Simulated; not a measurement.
# TePt: stress in a strained cell, part 2 of 2

Aim: deform TePt (zz strain of +2 %) and compute stress, forces and field gradients with LAPW, PAW and all-electron datasets made for the crystal.

DFT LDA; a database cell (COD). «Crystal datasets» are all-electron PAW datasets made for this crystal.

**5. Datasets made for this crystal**

The input, input.yaml:

```yaml
crystal:
  lattice:
    - [4.1109998117, 0.0, 0.0]
    - [-2.0554999058, 3.5602302718, 0.0]
    - [0.0, 0.0, 5.55492]
  atoms:
    - { symbol: Te, position: [0.3333333333, 0.6666666667, 0.25] }
    - { symbol: Te, position: [0.6666666667, 0.3333333333, 0.75] }
    - { symbol: Pt, position: [0.0, 0.0, 0.0] }
    - { symbol: Pt, position: [0.0, 0.0, 0.5] }
kpoints:
  mp_grid: { grid: [9, 9, 6] }
scf:
  occupations: { method: fermi_dirac, width: 0.05 }
hamiltonian:
  xc: lda
  pseudopotentials: { kind: all_electron, datasets: crystal }
output:
  forces: true
  stress: true
  eigenvalues: true
  efg: { contact_densities: true }
```

Launch:

```
> dft run input.yaml --threads 1 --pin off --max-ram 4096MiB --backend cpu --events-out ev --progress --plain --runs-dir out
```

The program printed:

```text
hamiltonian.pseudopotentials.datasets: crystal makes datasets for this crystal and solves the spheres of its atoms anew in each pass: cutoff 260.0 eV, the density's 1040.0 eV; for an error of 0.50 meV an atom under PBE, 2.0 meV for the cell; an energy difference from a run of another recipe may be off by several times the error for the cell, under r2SCAN by more, where some 0.1 meV an atom stays at smaller errors; Te in spheres of 1.371 Å, 6 of its electrons in bands, 10 on its site; Pt in spheres of 1.376 Å, 10 of its electrons in bands, 8 on its site; only band paths and densities of states list, in semicore columns, the levels of the semicore shells that are solved separately: 4d of Te, 5s of Pt, 5p of Pt
band count auto-derived: 21 (N_el = 32.0; filled up to band 16; 20 by the electrons, moments and atoms)
Te, Pt: output.efg is read without spin–orbit coupling, which moves field gradients at and beside such atoms by some per cent and up to a factor of two; PAW files take it under magnetization.noncollinear and magnetization.spin_orbit
Engine: dft
Pseudopotentials: kind: all_electron
Pseudopotential: Te, paw, valence charge 16, recommended cutoff 260 eV (normal), Koelling and Harmon's equation, gaussian nucleus
Pseudopotential: Pt, paw, valence charge 18, recommended cutoff 260 eV (normal), Koelling and Harmon's equation, gaussian nucleus
Functional definition: SPW92
  exchange = slater_x
  correlation = pw_c
Crystal: 4 atoms, lattice volume = 81.302 Å³
Basis set: ecut = 260 eV, 783 PW (Γ)
Bands: 21, of which v1, the nominal top of the filled ones, is band 16 counted from 1 (15 counted from 0)
Symmetry: 24 space group operations
Space group: P63/mmc (ITA 194), of the structure as read, at distance tolerance 4.3e-5 Å
k-points: 48 of 486
Non-local potential: Te, projectors of the file, l = 0: 1, l = 1: 1
Non-local potential: Pt, projectors of the file, l = 0: 1, l = 1: 1, l = 2: 2
PAW form: soft (Blöchl's): semilocal exchange-correlation on the pseudo side does not see the compensation charge
PAW one-centre angular grid: Te, 110 points (default); XC on its mesh's 1855 points in the sphere
PAW one-centre angular grid: Pt, 590 points (default); XC on its mesh's 1817 points in the sphere
Initial density: superposition of atomic densities (neutral atoms: chi_scale 0, normalization atom)
Initial wavefunctions: pseudopotential atomic-orbital guess
Functional: x = slater, c = lda
iter 1 solved again at ethr=1.08e-2 eV; its pass at ethr=1.00e-1 eV (dr2=3.46e0 eV) is discarded
SCF iter   1: F=—  HF=-1370823.933454 eV  |F-HF|=—  |Δ(HF+E_count)|=         —  Δρ=5.70e-2  dr2=2.44e0  ethr=1.08e-2  ⟨swp⟩=3.2  Hψ=6249  notcnv=0
preconditioner: auto → Kerker (q_TF=auto, 2.336 Å⁻¹)  [metal: Δε(μ)=0.008 eV  Ē_g=7.892 eV  σ=0.050 eV  W_gap=0.04  n_scr=22 (ndim 8)  ℏωp=23.3 eV  f_vac=0.000  D(μ)=2.67/eV (n_scr^D=22)]
SCF iter   2: F=—  HF=-1370823.484487 eV  |F-HF|=—  |Δ(HF+E_count)|=   4.49e-1  Δρ=2.68e-2  dr2=5.06e-1  ethr=7.63e-3  ⟨swp⟩=2.0  Hψ=2016  notcnv=0
SCF iter   3: F=—  HF=-1370823.278135 eV  |F-HF|=—  |Δ(HF+E_count)|=   2.06e-1  Δρ=6.90e-3  dr2=6.63e-2  ethr=1.58e-3  ⟨swp⟩=3.1  Hψ=2442  notcnv=0  defer=1
iter 4 solved again at ethr=8.79e-6 eV; its pass at ethr=2.07e-4 eV (dr2=2.81e-3 eV) is discarded
SCF iter   4: F=—  HF=-1370823.288506 eV  |F-HF|=—  |Δ(HF+E_count)|=   1.04e-2  Δρ=1.50e-3  dr2=2.75e-3  ethr=8.79e-6  ⟨swp⟩=2.4  Hψ=5149  notcnv=0  defer=2
SCF iter   5: F=—  HF=-1370823.287771 eV  |F-HF|=—  |Δ(HF+E_count)|=   7.35e-4  Δρ=8.64e-4  dr2=7.49e-4  ethr=8.60e-6  ⟨swp⟩=2.0  Hψ=1799  notcnv=0  defer=2
SCF iter   6: F=—  HF=-1370823.287642 eV  |F-HF|=—  |Δ(HF+E_count)|=   1.29e-4  Δρ=2.09e-4  dr2=6.23e-5  ethr=2.34e-6  ⟨swp⟩=3.0  Hψ=1891  notcnv=0  defer=1
SCF iter   7: F=—  HF=-1370823.287642 eV  |F-HF|=—  |Δ(HF+E_count)|=   5.92e-7  Δρ=9.26e-5  dr2=9.88e-6  ethr=1.95e-7  ⟨swp⟩=3.1  Hψ=2262  notcnv=0  defer=1
SCF iter   8: F=—  HF=-1370823.287642 eV  |F-HF|=—  |Δ(HF+E_count)|=   7.68e-8  Δρ=3.66e-5  dr2=1.58e-6  ethr=3.09e-8  ⟨swp⟩=2.9  Hψ=1890  notcnv=0
SCF iter   9: F=—  HF=-1370823.287642 eV  |F-HF|=—  |Δ(HF+E_count)|=   9.08e-9  Δρ=2.03e-5  dr2=5.21e-7  ethr=4.93e-9  ⟨swp⟩=2.1  Hψ=1803  notcnv=0
SCF iter  10: F=-1370823.287642 eV  HF=-1370823.287642 eV  |F-HF|=1.65e-8  |Δ(HF+E_count)|=   1.06e-7  Δρ=3.83e-6  dr2=2.33e-8  ethr=1.63e-9  ⟨swp⟩=2.0  Hψ=1795  notcnv=0
SCF 1 converged in 10 iterations: F = -1370823.287638 eV  dr2 = 2.33e-8
  Residual-converged pass: ⟨swp⟩=3.9  Hψ=2658  notcnv=0  max |occ|·‖R‖ = 6.6e-6 eV (tolerance 6.7e-6 eV)  dr2=2.08e-8  dr2_onsite=6.81e-9  max |Δocc| = 1.1e-9
SCF converged after 10 iterations
Free energy (F): -1370823.287638 eV
Harris-Foulkes:  -1370823.287638 eV  (|F-HF|=1.65e-8)
Internal energy: -1370823.268654 eV  (E = F + TS)
E sigma→0 (E₀):  -1370823.278146 eV
Entropy (-TS):   -0.018984 eV (-4.746 meV/atom)
Past the cutoff: the bands carry plane waves up to 1.75 times it, of which those up to 1.5 times it add -0.000291 eV an atom, each by itself; the spheres take 0.000315 eV an atom off the energy for waves past 1.75 times it
By the cutoff:   a pressure is off by up to 0.007 GPa (1.2 times the spheres' own share and the shells' term, over an atom's volume, and 0.004 GPa: a bound that held against runs at twice the plane waves)
Past the cutoffs: a stress includes 0.0011 GPa for waves and charges beyond them, in addition to the slope of what the spheres take
In the spheres:  the bands' charges fall short by 1.1e-6 e at most (sound up to 1e-3), those of shells solved beside the bands by 3.5e-7 e (sound up to 5e-4)
Fermi energy:    20.721703 eV
--- Per-component energies (eV) ---
  The terms above E_closure are by the made datasets' own strengths, without shells solved beside the bands.
--- Forces (eV/Å), atoms counted from 1 ---
  atom   1  Te    -0.00000000     0.00000000     0.00000000
  atom   2  Te     0.00000000    -0.00000000     0.00000000
  atom   3  Pt    -0.00000000     0.00000000     0.00000000
  atom   4  Pt    -0.00000000     0.00000000     0.00000000
  max |Σ_I F_I| component: 9.25e-18 eV/Å
--- Stress (GPa, compression-positive) ---
        6.148201       0.000000       0.000000
       -0.000000       6.148201       0.000000
        0.000000       0.000000       2.721629
  P = ⅓ Tr σ = 5.0060 GPa (50.060 kbar)
  It holds what live shells' own plane waves past their cutoff add
--- PAW observables at the nuclei: V_zz in 10²¹ V/m², potentials from the cell's mean, atoms counted from 1 ---
  atom   1  Te V_zz =    -6.586848   η = -0.0000   by run symmetry: allowed
            electrostatic potential = -8652.347508 V   contact ρ = 1462799.199740 e/Å³
  atom   2  Te V_zz =    -6.586848   η = 0.0000   by run symmetry: allowed
            electrostatic potential = -8652.347508 V   contact ρ = 1462799.199740 e/Å³
  atom   3  Pt V_zz =    -3.360872   η = 0.0000   by run symmetry: allowed
            electrostatic potential = -16114.911239 V   contact ρ = 12031182.427763 e/Å³
  atom   4  Pt V_zz =    -3.360872   η = 0.0000   by run symmetry: allowed
            electrostatic potential = -16114.911239 V   contact ρ = 12031182.427763 e/Å³
--- Band table (eV; the first three rows and the last of 48) ---
  k-point 0: bands = ["6.1485", "9.0604", "12.9606", "14.2329", "14.2329", "14.9094", "16.2800", "16.2800", "17.0338", "17.0338", "18.5373", "18.5373", "19.0619", "19.0619", "20.8844", "21.1880", "22.4127", "22.7260", "23.2038"]
  k-point 1: bands = ["6.2739", "8.6956", "13.4648", "14.3497", "14.3497", "15.1058", "16.3780", "16.3780", "16.6672", "16.6672", "18.1060", "18.1060", "19.7750", "19.7750", "19.9674", "20.3147", "23.0508", "23.0508", "23.1004"]
  k-point 2: bands = ["6.6412", "7.9563", "14.5765", "14.6932", "14.6932", "15.5837", "15.9423", "15.9423", "16.6600", "16.6600", "17.5938", "17.5938", "18.6201", "18.9873", "20.8142", "20.8142", "22.5800", "22.5800", "24.1223"]
  k-point 47: bands = ["8.2683", "8.2683", "14.0875", "14.0875", "14.1412", "14.1412", "15.6029", "15.6029", "17.0864", "17.0864", "17.2834", "17.2834", "18.3004", "18.3004", "18.6569", "18.6569", "23.3224", "23.3224", "24.9846"]
```

Run time: 21 s. Hardware: 1 thread of Arm Neoverse V1, shared host; peak memory 0.73 GiB.

Result: pressure 5.01 GPa; no gap; Vzz Te1 -6.59 (η = 0.00), Pt3 -3.36 (η = 0.00) (10²¹ V/m²).

**6. Stress and forces compared**

Stress (GPa, compression positive):

| method | xx | yy | zz | yz | xz | xy |
| --- | --- | --- | --- | --- | --- | --- |
| LAPW | 6.15 | 6.15 | 2.72 | 0.00 | 0.00 | 0.00 |
| PAW | 6.12 | 6.12 | 2.70 | 0.00 | 0.00 | 0.00 |
| crystal datasets | 6.15 | 6.15 | 2.72 | 0.00 | 0.00 | 0.00 |

| method | pressure (GPa) | Vzz Te1 (10²¹ V/m²) | Vzz Pt3 (10²¹ V/m²) | SCF cycles, by the record's count |
| --- | --- | --- | --- | --- |
| LAPW | 5.00 | – | – | 7 |
| PAW | 4.98 | -6.77 | -3.43 | 6 |
| crystal datasets | 5.01 | -6.59 | -3.36 | 10 |

**7. Results**

What follows sums up all 2 parts.

```
                                 quantity                                           value
                                 pressure  LAPW 5.00, PAW 4.98, crystal datasets 5.01 GPa
largest shear or deviatoric stress (LAPW)                                        2.28 GPa
```

**Reading.** The largest part of the stress beyond the pressure is 2.28 GPa in size, in the zz component; the atoms are carried along and not relaxed. No run of the undeformed cell stands beside it, so pressure and stress hold what the given cell had before the change, as far as its symmetry allows. PAW: stress within 0.03 GPa of LAPW. Crystal datasets: stress within 0.01 GPa of LAPW. Spin-orbit coupling is left out, though the cell holds Pt; in elements this heavy it can shift bands and gaps by tenths of an eV.
